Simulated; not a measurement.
# The chromium atom (septet): density functionals in def2-SVPD

What do functionals of several rungs give for the chromium atom (septet)?

Computed with an electronic-structure code, Gaussian basis. Level: def2-SVPD, all electrons in the functionals, frozen cores in the correlation of double hybrids and RPA.

To be run: SPW92, PBE, BLYP, revPBE, r2SCAN, B97M-V, PBE0, B3LYP, r2SCANh, r2SCAN0, BHLYP, CAM-B3LYP, wB97X-V, wB97M-V, HSE06, B2PLYP, PBE-QIDH, RPA-PBE.

2 further runs of the same task are left out: 2 that didn't finish.

## (1) The atom

A free atom, in its lowest state of this spin that the program finds.

1 atom, charge 0, spin multiplicity 7.

No dispersion term is added; B97M-V, wB97X-V, wB97M-V hold VV10 nonlocal correlation. B3LYP takes the VWN-RPA correlation. HSE06 is the plane-wave form.

## (2) SPW92 (unrestricted)

File in.yaml:

```yaml
crystal:
  periodic: [false, false, false]
  atoms:
    - {symbol: Cr, position_ang: [0.000000, 0.000000, 0.000000]}
basis:
  gaussian: {orbitals: def2-SVPD}
magnetization: {spin_polarized: true, initial_magnetization: 6}
hamiltonian: {xc: {name: SPW92}}
```

Run with:

```sh
dft run in.yaml --threads 1 --pin off --events-out ev --progress --plain --max-ram 2393MiB
```

The log of the run:

```text
Functional definition: SPW92
  name "SPW92"
  cite "Dirac, Proc. Camb. Phil. Soc. 26, 376 (1930) doi:10.1017/S0305004100016108"
  cite "Slater, Phys. Rev. 81, 385 (1951) doi:10.1103/PhysRev.81.385"
  cite "Perdew & Wang, Phys. Rev. B 45, 13244 (1992) doi:10.1103/PhysRevB.45.13244"
  exchange = slater_x
  correlation = pw_c
380 factors; their error is unknown
mean field evaluation 1: about -28350.3985 eV, gradient 2.6e1 eV
mean field evaluation 2: about -28253.3728 eV, gradient 7.9e1 eV
mean field evaluation 4: about -28354.5966 eV, gradient 2.1e0 eV
mean field evaluation 8: about -28354.6066 eV, gradient 1.1e-2 eV
mean field -28354.60657344 eV, -1042.0125721314 hartree, gradient 7.8e-7 eV, S^2 12.000056; 0 other end points of the search recorded, 0 dependent functions left out
reference -28354.60660528 eV, -1042.0125733014 hartree; 15, 9 occupied and 19, 25 virtual orbitals, 380 factors
Total energy: -28354.60660528 eV, -1042.0125733014 hartree
```

It took 0.21 s on 1 thread of Intel Xeon 6975P-C, shared host.

From the report: ⟨S²⟩ of the determinant 12.000 (pure septet: 12.00).

## (3) PBE (unrestricted)

Edit in.yaml of step 2 so:

```diff
@@ -7,2 +7,3 @@
 magnetization: {spin_polarized: true, initial_magnetization: 6}
-hamiltonian: {xc: {name: SPW92}}
+hamiltonian: {xc: {name: PBE}}
+output: {orbitals: {seedname: orbitals}}
```

Same command.

The log of the run:

```text
Functional definition: PBE
  name "PBE"
  cite "Perdew, Burke & Ernzerhof, Phys. Rev. Lett. 77, 3865 (1996) doi:10.1103/PhysRevLett.77.3865"
  parent pbe
  parameter kappa = 0.804
  parameter beta = 0.06672455060314922
  exchange = pbe_x(kappa = kappa, mu = beta*pi^2/3)
  correlation = pbe_c(beta = beta)
380 factors; their error is unknown
mean field evaluation 1: about -28405.7148 eV, gradient 2.6e1 eV
mean field evaluation 2: about -28308.2423 eV, gradient 7.8e1 eV
mean field evaluation 4: about -28409.9223 eV, gradient 2.1e0 eV
mean field evaluation 8: about -28409.9344 eV, gradient 3.5e-3 eV
mean field -28409.93437058 eV, -1044.0458311738 hartree, gradient 7.2e-6 eV, S^2 12.000040; 0 other end points of the search recorded, 0 dependent functions left out
reference -28409.93441155 eV, -1044.0458326791 hartree; 15, 9 occupied and 19, 25 virtual orbitals, 380 factors
Total energy: -28409.93441155 eV, -1044.0458326791 hartree
```

It took 0.39 s on 1 thread of Intel Xeon 6975P-C, shared host.

From the report: ⟨S²⟩ of the determinant 12.000 (pure septet: 12.00).

## (4) BLYP (unrestricted)

Edit in.yaml of step 3 so:

```diff
@@ -7,3 +7,2 @@
 magnetization: {spin_polarized: true, initial_magnetization: 6}
-hamiltonian: {xc: {name: PBE}}
-output: {orbitals: {seedname: orbitals}}
+hamiltonian: {xc: {name: BLYP}}
```

Launched as before.

The log of the run:

```text
Functional definition: BLYP
  name "BLYP"
  cite "Becke, Phys. Rev. A 38, 3098 (1988) doi:10.1103/PhysRevA.38.3098"
  cite "Lee, Yang & Parr, Phys. Rev. B 37, 785 (1988) doi:10.1103/PhysRevB.37.785"
  parameter beta = 0.0042
  parameter a = 0.04918
  parameter b = 0.132
  parameter c = 0.2533
  parameter d = 0.349
  exchange = b88_x(beta = beta)
  correlation = lyp_c(a = a, b = b, c = c, d = d)
380 factors; their error is unknown
mean field evaluation 1: about -28412.8083 eV, gradient 2.7e1 eV
mean field evaluation 2: about -28314.7347 eV, gradient 8.0e1 eV
mean field evaluation 4: about -28417.0922 eV, gradient 2.1e0 eV
mean field evaluation 8: about -28417.1022 eV, gradient 1.3e-2 eV
mean field -28417.10224109 eV, -1044.3092455565 hartree, gradient 1.7e-6 eV, S^2 12.000183; 0 other end points of the search recorded, 0 dependent functions left out
reference -28417.10248476 eV, -1044.3092545110 hartree; 15, 9 occupied and 19, 25 virtual orbitals, 380 factors
Total energy: -28417.10248476 eV, -1044.3092545110 hartree
```

Run time: 0.45 s. Hardware: 1 thread of Intel Xeon 6975P-C, shared host.

From the report: ⟨S²⟩ of the determinant 12.000 (pure septet: 12.00).

## (5) revPBE (unrestricted)

Edit in.yaml of step 4 so:

```diff
@@ -7,2 +7,2 @@
 magnetization: {spin_polarized: true, initial_magnetization: 6}
-hamiltonian: {xc: {name: BLYP}}
+hamiltonian: {xc: {name: revPBE}}
```

The command is unchanged.

The log of the run:

```text
Functional definition: revPBE
  name "revPBE"
  cite "Zhang & Yang, Phys. Rev. Lett. 80, 890 (1998) doi:10.1103/PhysRevLett.80.890"
  cite "Perdew, Burke & Ernzerhof, Phys. Rev. Lett. 77, 3865 (1996) doi:10.1103/PhysRevLett.77.3865"
  parameter kappa = 1.245
  parameter beta = 0.06672455060314922
  exchange = pbe_x(kappa = kappa, mu = beta*pi^2/3)
  correlation = pbe_c(beta = beta)
380 factors; their error is unknown
mean field evaluation 1: about -28409.4405 eV, gradient 2.6e1 eV
mean field evaluation 2: about -28311.6833 eV, gradient 7.8e1 eV
mean field evaluation 4: about -28413.6336 eV, gradient 2.3e0 eV
mean field evaluation 8: about -28413.6501 eV, gradient 7.8e-4 eV
mean field -28413.65013203 eV, -1044.1823828884 hartree, gradient 8.3e-5 eV, S^2 12.000038; 0 other end points of the search recorded, 0 dependent functions left out
reference -28413.65018285 eV, -1044.1823847559 hartree; 15, 9 occupied and 19, 25 virtual orbitals, 380 factors
Total energy: -28413.65018285 eV, -1044.1823847559 hartree
```

Wall time 0.36 s (1 thread of Intel Xeon 6975P-C, shared host).

From the report: ⟨S²⟩ of the determinant 12.000 (pure septet: 12.00).

## (6) r2SCAN (unrestricted)

Edit in.yaml of step 5 so:

```diff
@@ -7,2 +7,2 @@
 magnetization: {spin_polarized: true, initial_magnetization: 6}
-hamiltonian: {xc: {name: revPBE}}
+hamiltonian: {xc: {name: r2SCAN}}
```

Launched as before.

The log of the run:

```text
Functional definition: r2SCAN
  name "r2SCAN"
  cite "Furness, Kaplan, Ning, Perdew & Sun, J. Phys. Chem. Lett. 11, 8208 (2020) doi:10.1021/acs.jpclett.0c02405"
  cite "Furness, Kaplan, Ning, Perdew & Sun, J. Phys. Chem. Lett. 11, 9248 (2020) doi:10.1021/acs.jpclett.0c03077"
  parent r2scan
  parameter k0 = 0.174
  parameter k1 = 0.065
  parameter a1 = 4.9479
  exchange = r2scan_x(k0 = k0, k1 = k1, a1 = a1)
  correlation = r2scan_c
380 factors; their error is unknown
mean field evaluation 1: about -28412.0540 eV, gradient 2.5e1 eV
mean field evaluation 2: about -28355.6622 eV, gradient 7.3e1 eV
mean field evaluation 4: about -28415.9399 eV, gradient 2.6e-1 eV
mean field evaluation 8: about -28415.9240 eV, gradient 2.0e-3 eV
mean field -28415.92395225 eV, -1044.2659442402 hartree, gradient 8.0e-6 eV, S^2 12.000003; 0 other end points of the search recorded, 0 dependent functions left out
reference -28415.92397366 eV, -1044.2659450271 hartree; 15, 9 occupied and 19, 25 virtual orbitals, 380 factors
Total energy: -28415.92397366 eV, -1044.2659450271 hartree
```

Run time: 0.78 s. Hardware: 1 thread of Intel Xeon 6975P-C, shared host.

From the report: ⟨S²⟩ of the determinant 12.000 (pure septet: 12.00).

## (7) B97M-V (unrestricted)

Edit in.yaml of step 6 so:

```diff
@@ -7,2 +7,2 @@
 magnetization: {spin_polarized: true, initial_magnetization: 6}
-hamiltonian: {xc: {name: r2SCAN}}
+hamiltonian: {xc: {name: B97M-V}}
```

Same command.

The log of the run, cut to the lines that bear on the results:

```text
Functional definition: B97M-V
  name "B97M-V"
  cite "Mardirossian & Head-Gordon, J. Chem. Phys. 142, 074111 (2015) doi:10.1063/1.4907719"
  cite "Becke, J. Chem. Phys. 107, 8554 (1997) doi:10.1063/1.475007"
  cite "Vydrov & Van Voorhis, J. Chem. Phys. 133, 244103 (2010) doi:10.1063/1.3521275"
  # Of w^i u^j: cxij and so on, Table III.
[...]
  gx(w, u) = cx00 + cx01*u + cx02*u^2 + (cx10 + cx11*u)*w
  gss(w, u) = css00 + css02*u^2 + css10*w + (css32*w^3 + css42*w^4)*u^2
  gos(w, u) = cos00 + cos01*u + cos03*u^3 + cos10*w + cos32*w^3*u^2
[...]
      + integral(e_c_pw_mod_opposite_spin*gos(b97_w_opposite, b97_u_opposite)) + vv10(b, c)
380 factors; their error is unknown
[...]
mean field -28409.97295278 eV, -1044.0472490434 hartree, gradient 1.6e-5 eV, S^2 12.000086; 0 other end points of the search recorded, 0 dependent functions left out
reference -28409.97300770 eV, -1044.0472510618 hartree; 15, 9 occupied and 19, 25 virtual orbitals, 380 factors
Total energy: -28409.97300770 eV, -1044.0472510618 hartree
```

It took 1.3 s on 1 thread of Intel Xeon 6975P-C, shared host.

From the report: ⟨S²⟩ of the determinant 12.000 (pure septet: 12.00).

## (8) PBE0 (unrestricted)

Edit in.yaml of step 7 so:

```diff
@@ -7,2 +7,3 @@
 magnetization: {spin_polarized: true, initial_magnetization: 6}
-hamiltonian: {xc: {name: B97M-V}}
+hamiltonian: {xc: {name: PBE0}}
+output: {orbitals: {seedname: orbitals}}
```

The command is unchanged.

The log of the run:

```text
Functional definition: PBE0
  name "PBE0"
  cite "Adamo & Barone, J. Chem. Phys. 110, 6158 (1999) doi:10.1063/1.478522"
  cite "Perdew, Burke & Ernzerhof, Phys. Rev. Lett. 77, 3865 (1996) doi:10.1103/PhysRevLett.77.3865"
  parent pbe
  parameter a = 0.25
  parameter kappa = 0.804
  parameter beta = 0.06672455060314922
  exchange = (1 - a)*pbe_x(kappa = kappa, mu = beta*pi^2/3) + a*exact_x
  correlation = pbe_c(beta = beta)
257 factors; integrals over basis functions are off by at most 1.0e-4 eV
mean field evaluation 1: about -28407.5273 eV, gradient 2.4e1 eV
mean field evaluation 2: about -28348.0352 eV, gradient 7.2e1 eV
mean field evaluation 4: about -28410.8623 eV, gradient 2.7e-1 eV
mean field evaluation 8: about -28410.8635 eV, gradient 2.8e-2 eV
mean field -28410.86354143 eV, -1044.0799775726 hartree, gradient 4.0e-5 eV, S^2 12.000012; 0 other end points of the search recorded, 0 dependent functions left out
reference -28410.86357119 eV, -1044.0799786661 hartree; 15, 9 occupied and 19, 25 virtual orbitals, 257 factors
Total energy: -28410.86357119 eV, -1044.0799786661 hartree
```

It took 0.48 s on 1 thread of Intel Xeon 6975P-C, shared host.

From the report: ⟨S²⟩ of the determinant 12.000 (pure septet: 12.00).

## (9) B3LYP (unrestricted)

Edit in.yaml of step 8 so:

```diff
@@ -7,3 +7,2 @@
 magnetization: {spin_polarized: true, initial_magnetization: 6}
-hamiltonian: {xc: {name: PBE0}}
-output: {orbitals: {seedname: orbitals}}
+hamiltonian: {xc: {name: B3LYP}}
```

The command is unchanged.

The log of the run, cut to the lines that bear on the results:

```text
Functional definition: B3LYP
  name "B3LYP"
  cite "Stephens, Devlin, Chabalowski & Frisch, J. Phys. Chem. 98, 11623 (1994) doi:10.1021/j100096a001"
  cite "Becke, Phys. Rev. A 38, 3098 (1988) doi:10.1103/PhysRevA.38.3098"
  cite "Lee, Yang & Parr, Phys. Rev. B 37, 785 (1988) doi:10.1103/PhysRevB.37.785"
  cite "Vosko, Wilk & Nusair, Can. J. Phys. 58, 1200 (1980) doi:10.1139/p80-159"
[...]
257 factors; integrals over basis functions are off by at most 1.0e-4 eV
[...]
mean field -28416.88313499 eV, -1044.3011935557 hartree, gradient 2.4e-5 eV, S^2 12.000110; 0 other end points of the search recorded, 0 dependent functions left out
reference -28416.88331659 eV, -1044.3012002295 hartree; 15, 9 occupied and 19, 25 virtual orbitals, 257 factors
Total energy: -28416.88331659 eV, -1044.3012002295 hartree
```

Run time: 0.48 s. Hardware: 1 thread of Intel Xeon 6975P-C, shared host.

From the report: ⟨S²⟩ of the determinant 12.000 (pure septet: 12.00).

## (10) r2SCANh (unrestricted)

Edit in.yaml of step 9 so:

```diff
@@ -7,2 +7,2 @@
 magnetization: {spin_polarized: true, initial_magnetization: 6}
-hamiltonian: {xc: {name: B3LYP}}
+hamiltonian: {xc: {name: r2SCANh}}
```

Launched as before.

The log of the run, cut to the lines that bear on the results:

```text
Functional definition: r2SCANh
  name "r2SCANh"
  cite "Bursch, Neugebauer, Ehlert & Grimme, J. Chem. Phys. 156, 134105 (2022) doi:10.1063/5.0086040"
  cite "Furness, Kaplan, Ning, Perdew & Sun, J. Phys. Chem. Lett. 11, 8208 (2020) doi:10.1021/acs.jpclett.0c02405"
  cite "Furness, Kaplan, Ning, Perdew & Sun, J. Phys. Chem. Lett. 11, 9248 (2020) doi:10.1021/acs.jpclett.0c03077"
  parent r2scan
[...]
257 factors; integrals over basis functions are off by at most 1.0e-4 eV
[...]
mean field -28415.73208856 eV, -1044.2588933795 hartree, gradient 1.5e-5 eV, S^2 12.000002; 0 other end points of the search recorded, 0 dependent functions left out
reference -28415.73210848 eV, -1044.2588941118 hartree; 15, 9 occupied and 19, 25 virtual orbitals, 257 factors
Total energy: -28415.73210848 eV, -1044.2588941118 hartree
```

Run time: 0.99 s. Hardware: 1 thread of Intel Xeon 6975P-C, shared host.

From the report: ⟨S²⟩ of the determinant 12.000 (pure septet: 12.00).

[end of part 1 of 2]
